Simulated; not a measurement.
# Cs2CuMoBr6: where the electrons are, part 3 of 4

For Cs2CuMoBr6 at its listed geometry, this session asks how the density differs from that of free atoms, which states sit where, how expansion changes the bonding charge, where an added electron goes and how the functional moves the density.

DFT r2SCAN, scalar-relativistic, plane waves, PAW. The steps go on from the part before.

### Step 5. The cell at 106 % of its volume

Fractional coordinates and the k mesh are kept.

Contents of input.yaml:

```yaml
crystal:
  lattice:
    - [0.0, 5.4901868114, 5.4901868114]
    - [5.4901868114, 0.0, 5.4901868114]
    - [5.4901868114, 5.4901868114, 0.0]
  atoms:
    - { symbol: Cs, position: [0.25, 0.25, 0.25] }
    - { symbol: Cs, position: [0.75, 0.75, 0.75] }
    - { symbol: Cu, position: [0.5, 0.5, 0.5], spin: -0.03 }
    - { symbol: Mo, position: [0.0, 0.0, 0.0], spin: 2.28 }
    - { symbol: Br, position: [0.246471, 0.246471, 0.753529], spin: 0.02 }
    - { symbol: Br, position: [0.246471, 0.753529, 0.753529], spin: 0.02 }
    - { symbol: Br, position: [0.753529, 0.753529, 0.246471], spin: 0.02 }
    - { symbol: Br, position: [0.246471, 0.753529, 0.246471], spin: 0.02 }
    - { symbol: Br, position: [0.753529, 0.246471, 0.753529], spin: 0.02 }
    - { symbol: Br, position: [0.753529, 0.246471, 0.246471], spin: 0.02 }
magnetization:
  spin_polarized: true
basis:
  ecutwfc: 500
  fft_grid_basis: typed
kpoints:
  mp_grid: { grid: [4, 4, 4] }
hamiltonian:
  xc: r2scan
  pseudopotentials: { kind: paw }
scf:
  occupations: { method: gaussian, width: 0.05 }
output:
  forces: true
  stress: true
  eigenvalues: true
  bader: true
  write_density: true
  volumetric_format: npy
  populations: true
  elf: true
```

Command:

```bash
> dft run input.yaml --threads 2 --pin off --max-ram 4096MiB --backend cpu --events-out ev --progress --plain --runs-dir out
```

Log:

```text
Warning: RAYON_NUM_THREADS=2 ignored (pool sized by the plan → 2); use --threads N
Engine: dft, aarch64-unknown-linux-gnu
Pseudopotentials: kind: paw
Pseudopotential: Cs, paw, valence charge 9, recommended cutoff 500 eV (meta_gga), Cs.paw
Pseudopotential: Cu, paw, valence charge 19, recommended cutoff 500 eV (meta_gga), Cu.paw
Pseudopotential: Mo, paw, valence charge 14, recommended cutoff 500 eV (meta_gga), Mo.paw
Pseudopotential: Br, paw, valence charge 7, recommended cutoff 500 eV (meta_gga), Br.paw
Functional definition: r2SCAN
  parameter k0 = 0.174
  parameter k1 = 0.065
  parameter a1 = 4.9479
  exchange = r2scan_x(k0 = k0, k1 = k1, a1 = a1)
  correlation = r2scan_c
Crystal: 10 atoms, lattice volume = 330.972 Å³
Basis set: ecut = 500 eV, 8393 PW (Γ), exchange–correlation on 240×240×240 points (64 copies of the dense FFT grid, shifted against one another)
Bands: 58, of which v1, the nominal top of the filled ones, is band 47 counted from 1 (46 counted from 0)
Symmetry: 48 space group operations
Space group: Fm-3m (ITA 225), of the structure as read, at distance tolerance 6.9e-5 Å
Magnetic group: BNS 225.116 (UNI 1618), of the structure as read, at distance tolerance 6.9e-5 Å
k-points: 8 of 64
Non-local potential: Cs, projectors of the file, l = 0: 3, l = 1: 2, l = 2: 2, l = 3: 2
Non-local potential: Cu, projectors of the file, l = 0: 3, l = 1: 2, l = 2: 3, l = 3: 1
Non-local potential: Mo, projectors of the file, l = 0: 3, l = 1: 2, l = 2: 2, l = 3: 1
Non-local potential: Br, projectors of the file, l = 0: 2, l = 1: 2, l = 2: 2
PAW form: soft (Blöchl's): semilocal exchange-correlation on the pseudo side does not see the compensation charge
PAW frozen core: Cs, regenerated for the run's functional (the file was generated under x = pbe(κ = 0.804, μ = 0.2195149727645171), c = pbe(β = 0.06672455060314922))
PAW frozen core: Cu, regenerated for the run's functional (the file was generated under x = pbe(κ = 0.804, μ = 0.2195149727645171), c = pbe(β = 0.06672455060314922))
PAW frozen core: Mo, regenerated for the run's functional (the file was generated under x = pbe(κ = 0.804, μ = 0.2195149727645171), c = pbe(β = 0.06672455060314922))
PAW frozen core: Br, regenerated for the run's functional (the file was generated under x = pbe(κ = 0.804, μ = 0.2195149727645171), c = pbe(β = 0.06672455060314922))
PAW one-centre angular grid: Cs, 302 points (default); XC on 160 Gauss nodes
PAW one-centre angular grid: Cu, 590 points (default); XC on 160 Gauss nodes
PAW one-centre angular grid: Mo, 590 points (default); XC on 160 Gauss nodes
PAW one-centre angular grid: Br, 302 points (default); XC on 160 Gauss nodes
Initial density: superposition of atomic densities (chi_scale 0.1, normalization cell, long waves kept (reshape's long-wave potential 0.01 eV rms))
Starting moments: Σ|m| = 2.43 μB on 8 of 10 sites
Initial wavefunctions: pseudopotential atomic-orbital guess
Functional: x = r2scan, c = r2scan; τ floored in thin density (d = 2e-4 eV/Å³)
SCF iter   1: F=—  HF=-39740.985352 eV  |F-HF|=—  |Δ(HF+E_count)|=         —  Δρ=2.92e-2 (↑2.84e-2 ↓2.92e-2)  dr2=1.52e1  dr2_τ=7.39e-2  dr2_m=2.33e-1  M=3.000 μB ∫|m|=3.171 μB  β_m=1.00  ethr=3.10e-3  ⟨swp⟩=10.3  Hψ=4397  notcnv=0  defer=3
Mixer restart at iter 1: flushing history
preconditioner: auto → Resta (q_TF=auto, 2.208 Å⁻¹)  ε∞=4.0  [insulator: Δε(μ)=0.173 eV  Ē_g=10.001 eV  σ=0.050 eV  W_gap=0.73  n_scr=58 (ndim 8)  ℏωp=17.4 eV  f_vac=0.002  D(μ)=1.69/eV (n_scr^D=0)  ε∞_Penn≈4.0]
spin=Collinear: Resta preconditioning applied to the charge; magnetization (m = ρ↑ − ρ↓) channel mixes plain (no charge-response kernel on spin).
SCF iter   2: F=—  HF=-39739.948569 eV  |F-HF|=—  |Δ(HF+E_count)|=    1.04e0  Δρ=1.12e-2 (↑1.12e-2 ↓1.11e-2)  dr2=3.99e0  dr2_τ=2.56e-2  dr2_m=2.51e-2  M=3.000 μB ∫|m|=3.215 μB  β_m=1.00  ethr=3.10e-3  ⟨swp⟩=3.5  Hψ=2011  notcnv=0  defer=90  κ⁻¹=1.0e0(r=1)
SCF iter   3: F=—  HF=-39739.645833 eV  |F-HF|=—  |Δ(HF+E_count)|=   3.03e-1  Δρ=5.58e-3 (↑5.41e-3 ↓5.58e-3)  dr2=1.02e0  dr2_τ=2.88e-3  dr2_m=1.22e-3  M=3.000 μB ∫|m|=3.218 μB  β_m=1.00  ethr=3.10e-3  ⟨swp⟩=4.0  Hψ=1713  notcnv=0  defer=82  κ⁻¹=5.3e-2(r=2)
SCF iter   4: F=—  HF=-39739.645959 eV  |F-HF|=—  |Δ(HF+E_count)|=   1.26e-4  Δρ=2.93e-3 (↑2.93e-3 ↓2.93e-3)  dr2=2.71e-1  dr2_τ=1.20e-3  dr2_m=1.31e-3  M=3.000 μB ∫|m|=3.259 μB  β_m=1.00  ethr=1.10e-3  ⟨swp⟩=3.2  Hψ=1738  notcnv=0  defer=86  κ⁻¹=8.1e-3(r=3)
SCF iter   5: F=—  HF=-39739.665957 eV  |F-HF|=—  |Δ(HF+E_count)|=         —  Δρ=1.84e-3 (↑1.84e-3 ↓1.72e-3)  dr2=6.36e-2  dr2_τ=3.50e-4  dr2_m=5.51e-4  M=3.000 μB ∫|m|=3.394 μB  β_m=1.00  ethr=2.91e-4  ⟨swp⟩=3.1  Hψ=1746  notcnv=0  defer=90
Mixer restart at iter 5: flushing history
SCF iter   6: F=—  HF=-39739.660403 eV  |F-HF|=—  |Δ(HF+E_count)|=   5.55e-3  Δρ=1.17e-3 (↑1.11e-3 ↓1.17e-3)  dr2=3.16e-2  dr2_τ=1.64e-4  dr2_m=2.09e-5  M=3.000 μB ∫|m|=3.408 μB  β_m=1.00  ethr=6.84e-5  ⟨swp⟩=1.0  Hψ=955  notcnv=0  defer=90  κ⁻¹=1.0e0(r=1)
SCF iter   7: F=—  HF=-39739.654572 eV  |F-HF|=—  |Δ(HF+E_count)|=   5.83e-3  Δρ=4.85e-4 (↑4.85e-4 ↓4.69e-4)  dr2=6.52e-3  dr2_τ=2.94e-5  dr2_m=3.22e-5  M=3.000 μB ∫|m|=3.412 μB  β_m=1.00  ethr=3.40e-5  ⟨swp⟩=2.7  Hψ=1494  notcnv=0  defer=88  κ⁻¹=4.6e-2(r=2)
SCF iter   8: F=—  HF=-39739.655884 eV  |F-HF|=—  |Δ(HF+E_count)|=   1.31e-3  Δρ=4.56e-4 (↑4.56e-4 ↓3.71e-4)  dr2=2.37e-3  dr2_τ=7.89e-6  dr2_m=1.18e-5  M=3.000 μB ∫|m|=3.397 μB  β_m=1.00  ethr=7.02e-6  ⟨swp⟩=2.2  Hψ=1513  notcnv=0  defer=85  κ⁻¹=2.0e-2(r=3)
SCF iter   9: F=—  HF=-39739.655721 eV  |F-HF|=—  |Δ(HF+E_count)|=   1.62e-4  Δρ=2.17e-4 (↑2.17e-4 ↓1.91e-4)  dr2=6.14e-4  dr2_τ=2.24e-6  dr2_m=7.21e-6  M=3.000 μB ∫|m|=3.390 μB  β_m=1.00  ethr=2.55e-6  ⟨swp⟩=1.5  Hψ=1171  notcnv=0  defer=85  κ⁻¹=4.9e-3(r=4)
SCF iter  10: F=—  HF=-39739.655684 eV  |F-HF|=—  |Δ(HF+E_count)|=   3.71e-5  Δρ=9.15e-5 (↑9.15e-5 ↓8.69e-5)  dr2=1.12e-4  dr2_τ=6.27e-7  dr2_m=9.28e-7  M=3.000 μB ∫|m|=3.396 μB  β_m=1.00  ethr=6.60e-7  ⟨swp⟩=2.1  Hψ=1248  notcnv=0  defer=85  κ⁻¹=7.4e-4(r=5)
SCF iter  11: F=—  HF=-39739.655667 eV  |F-HF|=—  |Δ(HF+E_count)|=   1.74e-5  Δρ=3.53e-5 (↑3.53e-5 ↓3.22e-5)  dr2=7.51e-6  dr2_τ=1.41e-7  dr2_m=4.51e-8  M=3.000 μB ∫|m|=3.399 μB  β_m=1.00  ethr=1.21e-7  ⟨swp⟩=2.0  Hψ=1544  notcnv=0  defer=85  κ⁻¹=7.6e-5(r=6)
SCF iter  12: F=—  HF=-39739.655687 eV  |F-HF|=—  |Δ(HF+E_count)|=   2.00e-5  Δρ=1.90e-5 (↑1.87e-5 ↓1.90e-5)  dr2=2.19e-6  dr2_τ=4.08e-8  dr2_m=1.87e-8  M=3.000 μB ∫|m|=3.399 μB  β_m=1.00  ethr=8.07e-9  ⟨swp⟩=2.0  Hψ=1669  notcnv=0  defer=85  κ⁻¹=2.0e-5(r=7)
SCF iter  13: F=—  HF=-39739.655697 eV  |F-HF|=—  |Δ(HF+E_count)|=   1.04e-5  Δρ=1.12e-5 (↑1.12e-5 ↓9.79e-6)  dr2=8.58e-7  dr2_τ=5.97e-9  dr2_m=9.01e-9  M=3.000 μB ∫|m|=3.398 μB  β_m=1.00  ethr=2.36e-9  ⟨swp⟩=2.0  Hψ=1672  notcnv=0  defer=85  κ⁻¹=3.1e-6(r=8)
SCF iter  14: F=—  HF=-39739.655698 eV  |F-HF|=—  |Δ(HF+E_count)|=   3.74e-7  Δρ=5.93e-6 (↑5.93e-6 ↓4.93e-6)  dr2=2.56e-7  dr2_τ=2.43e-9  dr2_m=9.37e-9  M=3.000 μB ∫|m|=3.398 μB  β_m=1.00  ethr=9.22e-10  ⟨swp⟩=2.2  Hψ=1564  notcnv=0  defer=85  κ⁻¹=8.3e-7(r=8)
SCF iter  15: F=-39739.655698 eV  HF=-39739.655698 eV  |F-HF|=1.91e-8  |Δ(HF+E_count)|=   5.41e-8  Δρ=2.48e-6 (↑2.48e-6 ↓1.88e-6)  dr2=2.93e-8  dr2_τ=1.61e-10  dr2_m=1.13e-9  M=3.000 μB ∫|m|=3.399 μB  ethr=1.08e-10  ⟨swp⟩=14.1  Hψ=5137  notcnv=0
SCF 1 converged in 15 iterations: F = -39739.655698 eV  dr2 = 2.93e-8
this state was not tested for a lower state beside it, because the mixer in use, unlike msr1, does not test its closes by its own steps (another_mixer; see scf.mixing.algorithm and scf.lower_state_search)
SCF converged after 15 iterations
Magnetization: 3.0000 μB (48.0000 up, 45.0000 down)
Absolute magnetization: 3.3933 μB (∫|ρ↑−ρ↓|, with the PAW one-centre terms)
Spin contamination: 0.0353 ħ² per cell (⟨S²⟩ above its minimum at these occupations)
Per-site moments (μB) at R_I (Å): [(0.0023630182705295104, 1.6014659554315511), (0.002363018270529494, 1.6014659554315513), (-0.03606035544698465, 1.14833529698863), (2.3623927771560016, 1.1163667627138696), (0.010039839313918605, 1.1163667627138696), (0.010039839313918351, 1.11636676271387), (0.010039839313918554, 1.11636676271387), (0.010039839313918457, 1.1163667627138696), (0.010039839313918369, 1.11636676271387), (0.01003983931391845, 1.1163667627138696)]
Free energy (F): -39739.655698 eV
Harris-Foulkes:  -39739.655698 eV  (|F-HF|=1.91e-8)
Internal energy: -39739.655698 eV  (E = F + TS)
E sigma→0 (E₀):  -39739.655698 eV
Fermi energy:    4.434821 eV
--- Per-component energies (eV) ---
  E_band       = -1065.518946
  E_kinetic    = 1822.442785
  E_local      = -10520.328583  (includes V_loc(G=0)·N_el)
  E_nonlocal   = 1043.151935
  E_hartree    = 4315.815586
  E_xc         = -2086.243142
  E_vxc        = -1333.148554  (∫ρ·V_xc dr)
  E_paw        = -28726.383095  (= ΣΔE_a)
  E_vpaw       = -781.605836  (= ΣTr[D̂ρ^β])
  E_aug_tail   = 0.000167  (compensation charges beyond the density's cutoff)
  E_vtau       = 72.354964  (kinetic-family band-sum trace: ∫τ·v_τ [+ j·A + Jᵃ·Aᵃ] dr)
  E_ewald      = -5586.739634
  E_core_change = -1.371716  (= ΣΔE_core)
  E_smearing   = -0.000000  (= −TS)
  E_closure    = 0.000000  (closes the sum)
  Σ components = -39739.655698   (vs F -39739.655698, Δ=0.00e0)
--- Forces (eV/Å), atoms counted from 1 ---
  atom   1  Cs    -0.00000000     0.00000000     0.00000000
  atom   2  Cs    -0.00000000    -0.00000000    -0.00000000
  atom   3  Cu     0.00000000    -0.00000000     0.00000000
  atom   4  Mo    -0.00000000     0.00000000    -0.00000000
  atom   5  Br     0.00000000     0.00000000    -0.23307541
  atom   6  Br     0.23307541     0.00000000    -0.00000000
  atom   7  Br    -0.00000000     0.00000000     0.23307541
  atom   8  Br    -0.00000000    -0.23307541    -0.00000000
  atom   9  Br    -0.00000000     0.23307541     0.00000000
  atom  10  Br    -0.23307541    -0.00000000    -0.00000000
  max |Σ_I F_I| component: 6.36e-17 eV/Å
--- Stress (GPa, compression-positive) ---
       -2.478681      -0.000000      -0.000000
       -0.000000      -2.478681      -0.000000
       -0.000000      -0.000000      -2.478681
  P = ⅓ Tr σ = -2.4787 GPa (-24.787 kbar)
--- Band table (eV; the first three rows and the last of 16) ---
  k-point 0 ↑: bands = ["-110.0662", "-65.9605", "-65.9605", "-65.9605", "-59.6629", "-33.1307", "-33.1307", "-33.1307", "-17.0055", "-16.9950", "-10.9801", "-10.5524", "-10.5524", "-10.5524", "-10.4652", "-10.4652", "-3.6120", "-3.6120", "-3.6120", "-3.5140", "-3.5140", "-3.5140", "-1.2131", "0.4645", "0.4645", "0.5533", "0.5533", "0.5533", "0.7198", "0.7198", "0.7198", "2.1960", "2.1960", "2.1960", "2.5956", "2.5956", "2.5956", "2.8947", "2.8947", "2.8947", "3.0872", "3.0872", "3.0872", "3.5477", "3.5477", "3.7526", "3.7526", "3.7526", "6.2406", "6.7523", "6.7523", "8.7890", "9.1278", "9.1278", "9.3623", "9.3623", "9.3623", "10.1938"]
  k-point 1 ↑: bands = ["-110.0662", "-65.9605", "-65.9605", "-65.9605", "-59.6629", "-33.1307", "-33.1307", "-33.1307", "-17.0036", "-16.9962", "-10.9312", "-10.6206", "-10.5452", "-10.5452", "-10.4746", "-10.4746", "-3.5820", "-3.5820", "-3.5408", "-3.5117", "-3.5117", "-3.4758", "-0.9601", "0.2643", "0.3144", "0.3144", "0.6976", "0.7806", "0.7806", "0.8034", "0.8034", "1.9060", "1.9060", "1.9503", "2.2854", "2.4344", "2.4344", "2.6965", "2.6965", "2.7824", "3.2611", "3.2917", "3.2917", "3.6769", "3.7108", "3.7108", "3.7807", "3.7807", "6.3788", "6.3788", "6.9216", "9.2684", "9.4957", "9.5388", "9.5388", "10.0367", "10.0367", "10.4994"]
  k-point 2 ↑: bands = ["-110.0662", "-65.9605", "-65.9605", "-65.9605", "-59.6629", "-33.1307", "-33.1307", "-33.1307", "-16.9996", "-16.9996", "-10.8389", "-10.7322", "-10.5354", "-10.5354", "-10.4867", "-10.4867", "-3.5335", "-3.5335", "-3.5277", "-3.5277", "-3.4527", "-3.4508", "-0.4279", "-0.2641", "0.2530", "0.2530", "0.7471", "0.9038", "0.9038", "0.9585", "0.9585", "1.3376", "1.6127", "1.6127", "2.3952", "2.3952", "2.4309", "2.4309", "2.4743", "2.5710", "3.4470", "3.4734", "3.4734", "3.5156", "3.6285", "3.6285", "3.9994", "3.9994", "6.0508", "6.0508", "7.7982", "9.1366", "10.0582", "10.1241", "10.3002", "10.3002", "10.3417", "10.3417"]
  k-point 7 ↓: bands = ["-110.1200", "-66.0133", "-66.0133", "-66.0133", "-57.5608", "-30.7148", "-30.7148", "-30.7148", "-16.9980", "-16.9980", "-10.7869", "-10.7112", "-10.5510", "-10.5510", "-10.4939", "-10.4665", "-3.4983", "-3.4983", "-3.4890", "-3.4861", "-3.4625", "-3.4600", "-0.4272", "-0.0862", "0.5280", "0.8054", "0.8054", "0.8564", "1.0127", "1.0127", "1.5723", "1.9195", "1.9258", "1.9258", "2.0499", "2.0499", "2.1115", "2.1236", "2.6222", "2.6222", "3.4702", "3.4702", "3.5354", "3.5977", "3.7704", "6.0638", "6.5297", "6.5297", "6.6957", "7.1461", "9.5713", "10.8037", "10.8037", "10.8818", "10.8838", "10.8838", "11.0001", "11.0083"]
--- Löwdin populations: 10 sites ---
  site symbol       q [e]    m [muB]
     0     Cs      8.2837     0.0091
     1     Cs      8.2837     0.0091
     2     Cu     18.3633    -0.0316
     3     Mo     13.2096     2.8699
     4     Br      7.4254     0.0174
     5     Br      7.4254     0.0174
     6     Br      7.4254     0.0174
     7     Br      7.4254     0.0174
     8     Br      7.4254     0.0174
     9     Br      7.4254     0.0174
  spilling = 0.003305 (of n_electrons = 93.000000)
--- Bader charges: 10 sites ---
  site symbol  charge [e]  shift [e]    m [muB]
     0     Cs      0.8688     0.0000     0.0051
     1     Cs      0.8688     0.0000     0.0051
     2     Cu      0.6816     0.0011    -0.0370
     3     Mo      1.4588     0.0007     2.7542
     4     Br     -0.6463     0.0003     0.0454
     5     Br     -0.6463     0.0003     0.0454
     6     Br     -0.6463     0.0003     0.0454
     7     Br     -0.6463     0.0003     0.0454
     8     Br     -0.6463     0.0003     0.0454
     9     Br     -0.6463     0.0003     0.0454
  estimated error of the sums over rays = 3.9e-4 e
```

It took 2.3 min on 2 threads of Arm Neoverse N1, shared host; peak memory 1.9 GiB.

Deformation density at this volume.

Deformation density in a lattice plane of the grid's cell (edges 7.76 and 7.76 Å, at 0.246 of the third edge), which holds Cs and Br.

Ten even steps from ' ' (-49.72 × 10⁻³ e/Å³) to '@' (41.91 × 10⁻³ e/Å³):
```
++++****##****++++====++++****##******++========
++########%%%%##**++==++++**%%%%%%######**======
++##%%**==##@@@@##**++++++**%%@@@@**==##%%##++==
++**%%**  ..##%%%%**++++++++##%%%%##..  **%%**++
++++####::..----++****++++++****++----..::####++
++++++####**##==--++**++====++****----########**
++==++**##%%@@%%******++======++******%%@@@@%%**
++++==++++##%%%%%%##**++========++++**##%%%%%%**
++++====++++********++++==========++++**********
++==========++++++++++++++==========++++++++++++
====++++++++++======++++++++++****++++++++++====
==++++++++++++++======++++**************++++====
==++++++======++++====++++**####++==**####**++==
==++++++--::::--++++++==++**%%@@##::--##@@%%**++
++==++++==::::::--++++++++**##@@@@**--**@@@@##**
++====++++--::::--++++++==++**##%%**..  ==%%%%**
++++====++++++====++++++====++**####++::--**##**
++========++++++++++++++======++++**##%%%%%%##**
++==========++++++++++==========++++**########++
++++++++++++++==========++++++++++++++++++++++++
```
Columns run along the first of these edges and rows up along the second, over one cell in 24 and 20 even steps from the bottom left corner. Atoms in the plane (fractional): Cs at (0.25, 0.25), Br at (0.25, 0.75), Br at (0.75, 0.75), Br at (0.75, 0.25).

**Where does charge go when the atoms form this crystal?**

Br–Mo (2.71 Å): Δρ is +0.04 e/Å³ at the midpoint. Br–Cu (2.78 Å): Δρ is +0.009 e/Å³ at the midpoint, so little bond charge builds up halfway. Br–Cs (3.88 Å): Δρ is about zero at the midpoint, with little build-up between the atoms. In all about 0.17 e an atom is rearranged against the free atoms. Bader charges: Cs +0.87, Cu +0.68, Mo +1.46 and Br −0.65 e.

**Does the calculation give a gap?**

It is gapped, with a Kohn–Sham gap of 0.87 eV on the k-point mesh.

(Part 3 of 4 ends here.)
